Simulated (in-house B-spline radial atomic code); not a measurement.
**U⁶⁶⁺: excited configurations**

Aim: the energies of several excited configurations of U⁶⁶⁺ above a reference configuration, each from its own self-consistent run.

The numbers are computed with in-house B-spline radial atomic code version 1 (Dirac-Hartree-Fock, average of configuration, Fermi nucleus, basis-set limit), except any that are marked as measured or tabulated.

**1. What is computed**

* element: uranium (Z = 92)
* charge: +66
* electrons: 26
* configuration: [Ar] 3d8
* Hamiltonian: Dirac-Coulomb
* nucleus: Fermi, rms radius 5.857 fm

The outer shells:

[Ar] 3d8
```
[Ar] core
3d [↑↓][↑↓][↑↓][↑ ][↑ ]
```

The boxes draw the filling by Hund's rule, which heavy ions in jj coupling don't follow; these runs average over all states of the configuration.

Settings of the run:

```ini
Z = 92
electrons = 26.0
configuration = [Ar] 3d8
hamiltonian = dirac
method = hf
spin_polarised = False
nucleus = fermi
rms_radius = 5.8571
mass_number = 238
atomic_mass = 238.050786936
speed_of_light = 137.035999084
```

From the earlier run of the reference: total energy -23853.846809 hartree. Levels, eight at most:

```csv
orbital,occupation,energy (eV),<r> (bohr)
2s1/2,2,-26384.2,0.05632
2p1/2,2,-25604.2,0.04564
2p3/2,4,-21741.7,0.05571
3s1/2,2,-9726.59,0.1431
3p1/2,2,-9388.64,0.1341
3p3/2,4,-8429.36,0.1504
3d3/2,3.2,-7945.39,0.1291
3d5/2,4.8,-7747.35,0.1339
```

**2. [Ne] 3s2 3p5 3d8 5f1**

The settings differ from step 1 so:

```diff
@@ -2,3 +2,3 @@
 electrons = 26.0
-configuration = [Ar] 3d8
+configuration = [Ne] 3s2 3p5 3d8 5f1
 hamiltonian = dirac
```

Main fields of the result record, rounded:

```text
status: converged
iterations: 7
energy [hartree]: {"total": -23624.9510097, "kinetic": 29591.9198796, "nuclear": -56115.904145, "coulomb": 3178.37423264, "exact_exchange": -279.340976987}
breit [hartree]: {"gaunt": 37.21787, "retardation": -3.69078, "frequency_dependence": -0.9396618}
qed [hartree]: {"self_energy": 33.40458, "uehling": -8.35923, "wichmann_kroll": 0.4452161}
total_with_corrections [hartree]: -23566.8387756
orbitals [hartree, bohr; first row names the columns]:
  - ["name", "occ", "eps", "<r>"]
  - ["1s1/2", 2.0, -4453.4035, 0.013654]
  - ["2s1/2", 2.0, -974.41682, 0.056279]
  - ["2p1/2", 2.0, -945.95237, 0.045639]
  - ["2p3/2", 4.0, -803.75985, 0.055708]
  - ["3s1/2", 2.0, -360.19518, 0.1427]
  - ["3p1/2", 1.6667, -348.31972, 0.13364]
  - ["3p3/2", 3.3333, -312.85481, 0.14975]
  - ["3d3/2", 3.2, -295.28029, 0.12849]
  - ["3d5/2", 4.8, -287.94499, 0.1333]
  - ["5f5/2", 0.42857, -92.8006, 0.44967]
  - ["5f7/2", 0.57143, -92.322552, 0.45288]
sum_r [bohr^k]: {"-1": 610.103, "1": 2.963792, "2": 0.5890507}
energy_minus_base [hartree]: 228.895799
energy_minus_base_with_corrections [hartree]: 228.281756
```

Wall time 0.65 s (1 thread, shared host).

energy_minus_base is the energy less that of the reference run.

Radial density 4πr²n(r) and radial functions P(r) = rR(r):

```csv
r (bohr),4πr²n,3p3/2,3d5/2,5f7/2
0.00119,28.37,0.0170,0.0001,0.0000
0.00174,45.19,0.0339,0.0003,0.0000
0.00254,68.44,0.0665,0.0009,0.0000
0.00372,97.08,0.1292,0.0027,0.0000
0.00543,124.6,0.2429,0.0076,0.0001
0.00792,140.1,0.4394,0.0214,0.0002
0.0116,135.2,0.7548,0.0586,0.0009
0.0169,121.2,1.1799,0.1509,0.0037
0.0247,130.3,1.6098,0.3657,0.0138
0.0360,162.8,1.7154,0.7987,0.0480
0.0526,156.1,1.0031,1.5256,0.1512
0.0767,118.3,-0.6970,2.3886,0.4062
0.112,127.1,-2.4717,2.8408,0.8681
0.164,91.51,-2.6837,2.2741,1.2613
0.239,19.13,-1.3422,1.0416,0.7153
0.349,1.708,-0.2613,0.2091,-1.0101
0.509,2.942,-0.0140,0.0126,-1.7164
0.744,0.3932,-0.0001,0.0001,-0.6329
1.09,0.001944,0.0000,0.0000,-0.0449
1.59,1.266e-07,0.0000,0.0000,-0.0004
```

Clear maxima of the radial density (full grid of the record): 0.0096, 0.043, 0.11, 0.51 bohr.

X-ray form factor of the spherical density:

```csv
sinθ/λ (1/Å),f (electrons)
0,26.000
0.1,25.957
0.2,25.829
0.3,25.620
0.4,25.340
0.6,24.600
0.8,23.689
1,22.679
1.4,20.515
1.8,18.234
2.5,14.182
4,8.047
6,5.188
```

**3. Run with [Ar] 3d7 5f1**

The settings differ from step 2 so:

```diff
@@ -2,3 +2,3 @@
 electrons = 26.0
-configuration = [Ne] 3s2 3p5 3d8 5f1
+configuration = [Ar] 3d7 5f1
 hamiltonian = dirac
```

From the record:

```text
status: converged
iterations: 7
energy [hartree]: {"total": -23658.905967, "kinetic": 29670.773817, "nuclear": -56221.8548669, "coulomb": 3173.9309008, "exact_exchange": -281.755817876}
breit [hartree]: {"gaunt": 37.54283, "retardation": -3.732698, "frequency_dependence": -0.9659723}
qed [hartree]: {"self_energy": 33.48128, "uehling": -8.367107, "wichmann_kroll": 0.4457561}
total_with_corrections [hartree]: -23600.467565
orbitals [hartree, bohr; first row names the columns]:
  - ["name", "occ", "eps", "<r>"]
  - ["1s1/2", 2.0, -4452.701, 0.013655]
  - ["2s1/2", 2.0, -974.77136, 0.056288]
  - ["2p1/2", 2.0, -946.21174, 0.045615]
  - ["2p3/2", 4.0, -804.13435, 0.055663]
  - ["3s1/2", 2.0, -360.80987, 0.14262]
  - ["3p1/2", 2.0, -348.50106, 0.13362]
  - ["3p3/2", 4.0, -312.95981, 0.14975]
  - ["3d3/2", 2.8, -295.82, 0.12838]
  - ["3d5/2", 4.2, -288.45594, 0.13319]
  - ["5f5/2", 0.42857, -92.827508, 0.44949]
  - ["5f7/2", 0.57143, -92.347426, 0.45272]
sum_r [bohr^k]: {"-1": 611.2547, "1": 2.975461, "2": 0.5927917}
energy_minus_base [hartree]: 194.940842
energy_minus_base_with_corrections [hartree]: 194.652967
```

Wall time 0.53 s (1 thread, shared host).

**4. Configuration [Ar] 3d7 4p1**

The settings differ from step 3 so:

```diff
@@ -2,3 +2,3 @@
 electrons = 26.0
-configuration = [Ar] 3d7 5f1
+configuration = [Ar] 3d7 4p1
 hamiltonian = dirac
```

From the record:

```text
status: converged
iterations: 7
energy [hartree]: {"total": -23733.5684483, "kinetic": 29764.615133, "nuclear": -56424.0254597, "coulomb": 3208.43881827, "exact_exchange": -282.596939852}
breit [hartree]: {"gaunt": 37.77195, "retardation": -3.768385, "frequency_dependence": -0.9759467}
qed [hartree]: {"self_energy": 33.50784, "uehling": -8.369149, "wichmann_kroll": 0.4459098}
total_with_corrections [hartree]: -23674.9219296
orbitals [hartree, bohr; first row names the columns]:
  - ["name", "occ", "eps", "<r>"]
  - ["1s1/2", 2.0, -4450.6501, 0.013656]
  - ["2s1/2", 2.0, -973.21524, 0.056301]
  - ["2p1/2", 2.0, -944.57702, 0.045626]
  - ["2p3/2", 4.0, -802.59001, 0.055678]
  - ["3s1/2", 2.0, -359.69386, 0.14269]
  - ["3p1/2", 2.0, -347.37526, 0.13369]
  - ["3p3/2", 4.0, -311.87879, 0.14985]
  - ["3d3/2", 2.8, -294.63772, 0.12849]
  - ["3d5/2", 4.2, -287.2906, 0.13331]
  - ["4p1/2", 0.33333, -175.68175, 0.27218]
  - ["4p3/2", 0.66667, -162.99268, 0.29474]
sum_r [bohr^k]: {"-1": 613.4523, "1": 2.812919, "2": 0.4551929}
energy_minus_base [hartree]: 120.27836
energy_minus_base_with_corrections [hartree]: 120.198603
```

Run time: 0.43 s. Hardware: 1 thread, shared host.

**5. Configuration [Ar] 3d7 4d1**

The settings differ from step 4 so:

```diff
@@ -2,3 +2,3 @@
 electrons = 26.0
-configuration = [Ar] 3d7 4p1
+configuration = [Ar] 3d7 4d1
 hamiltonian = dirac
```

From the record:

```text
status: converged
iterations: 7
energy [hartree]: {"total": -23720.4138061, "kinetic": 29735.1908973, "nuclear": -56382.5994943, "coulomb": 3209.35406386, "exact_exchange": -282.35927302}
breit [hartree]: {"gaunt": 37.64988, "retardation": -3.752884, "frequency_dependence": -0.9663322}
qed [hartree]: {"self_energy": 33.48081, "uehling": -8.366221, "wichmann_kroll": 0.4457094}
total_with_corrections [hartree]: -23661.8885911
orbitals [hartree, bohr; first row names the columns]:
  - ["name", "occ", "eps", "<r>"]
  - ["1s1/2", 2.0, -4450.937, 0.013655]
  - ["2s1/2", 2.0, -973.15842, 0.056297]
  - ["2p1/2", 2.0, -944.5532, 0.045624]
  - ["2p3/2", 4.0, -802.52589, 0.055677]
  - ["3s1/2", 2.0, -359.60238, 0.14271]
  - ["3p1/2", 2.0, -347.25902, 0.13372]
  - ["3p3/2", 4.0, -311.77567, 0.14988]
  - ["3d3/2", 2.8, -294.56727, 0.12848]
  - ["3d5/2", 4.2, -287.22278, 0.1333]
  - ["4d3/2", 0.4, -155.66565, 0.27838]
  - ["4d5/2", 0.6, -153.00398, 0.28428]
sum_r [bohr^k]: {"-1": 613.0019, "1": 2.807771, "2": 0.452483}
energy_minus_base [hartree]: 133.433003
energy_minus_base_with_corrections [hartree]: 133.231941
```

Wall time 0.55 s (1 thread, shared host).

**6. Run with [Ar] 3d7 7d1**

The settings differ from step 5 so:

```diff
@@ -2,3 +2,3 @@
 electrons = 26.0
-configuration = [Ar] 3d7 4d1
+configuration = [Ar] 3d7 7d1
 hamiltonian = dirac
```

From the record:

```text
status: converged
iterations: 7
energy [hartree]: {"total": -23614.6554739, "kinetic": 29626.7663509, "nuclear": -56100.2485833, "coulomb": 3140.22701785, "exact_exchange": -281.400259339}
breit [hartree]: {"gaunt": 37.54307, "retardation": -3.731753, "frequency_dependence": -0.9663143}
qed [hartree]: {"self_energy": 33.48274, "uehling": -8.367219, "wichmann_kroll": 0.4457621}
total_with_corrections [hartree]: -23556.2149512
orbitals [hartree, bohr; first row names the columns]:
  - ["name", "occ", "eps", "<r>"]
  - ["1s1/2", 2.0, -4454.0263, 0.013655]
  - ["2s1/2", 2.0, -976.13332, 0.056289]
  - ["2p1/2", 2.0, -947.56454, 0.045616]
  - ["2p3/2", 4.0, -805.49584, 0.055665]
  - ["3s1/2", 2.0, -362.13148, 0.14259]
  - ["3p1/2", 2.0, -349.82955, 0.13359]
  - ["3p3/2", 4.0, -314.26585, 0.1497]
  - ["3d3/2", 2.8, -297.15098, 0.12833]
  - ["3d5/2", 4.2, -289.78271, 0.13314]
  - ["7d3/2", 0.4, -48.580998, 0.98912]
  - ["7d5/2", 0.6, -48.115164, 0.99924]
sum_r [bohr^k]: {"-1": 609.9329, "1": 3.518633, "2": 1.474731}
energy_minus_base [hartree]: 239.191335
energy_minus_base_with_corrections [hartree]: 238.905581
```

It took 0.75 s on 1 thread, shared host.

**7. The excitation energies**

| net move | configuration | energy above the reference (eV) | with Breit, QED, recoil (eV) | largest <r> (bohr) |
| --- | --- | --- | --- | --- |
| 3d → 4p | [Ar] 3d7 4p1 | 3272.94 | 3270.77 | 0.295 |
| 3d → 4d | [Ar] 3d7 4d1 | 3630.90 | 3625.43 | 0.284 |
| 3d → 5f | [Ar] 3d7 5f1 | 5304.61 | 5296.78 | 0.453 |
| 3p → 5f | [Ne] 3s2 3p5 3d8 5f1 | 6228.57 | 6211.86 | 0.453 |
| 3d → 7d | [Ar] 3d7 7d1 | 6508.73 | 6500.95 | 0.999 |

Quantum defects of the promoted electron, δ = n − ζ/√(−2ε) with ζ = 67 and ε its orbital energy in hartree:

| promotion | δ |
| --- | --- |
| 3d → 4p | 0.336 |
| 3d → 4d | 0.183 |
| 3d → 5f | 0.075 |
| 3p → 5f | 0.075 |
| 3d → 7d | 0.183 |

What this shows: The lowest of them is 3d → 4p at 3272.94 eV and the highest 3d → 7d at 6508.73 eV. Of those tabulated, the defect is largest for 4p (0.34) and least for 5f (0.07). Two partly filled shells share a symmetry and can mix in the average, which may lower the energy, for: 3d → 4d; 3d → 7d. These are averages over configurations, without correlation, not spectroscopic levels.
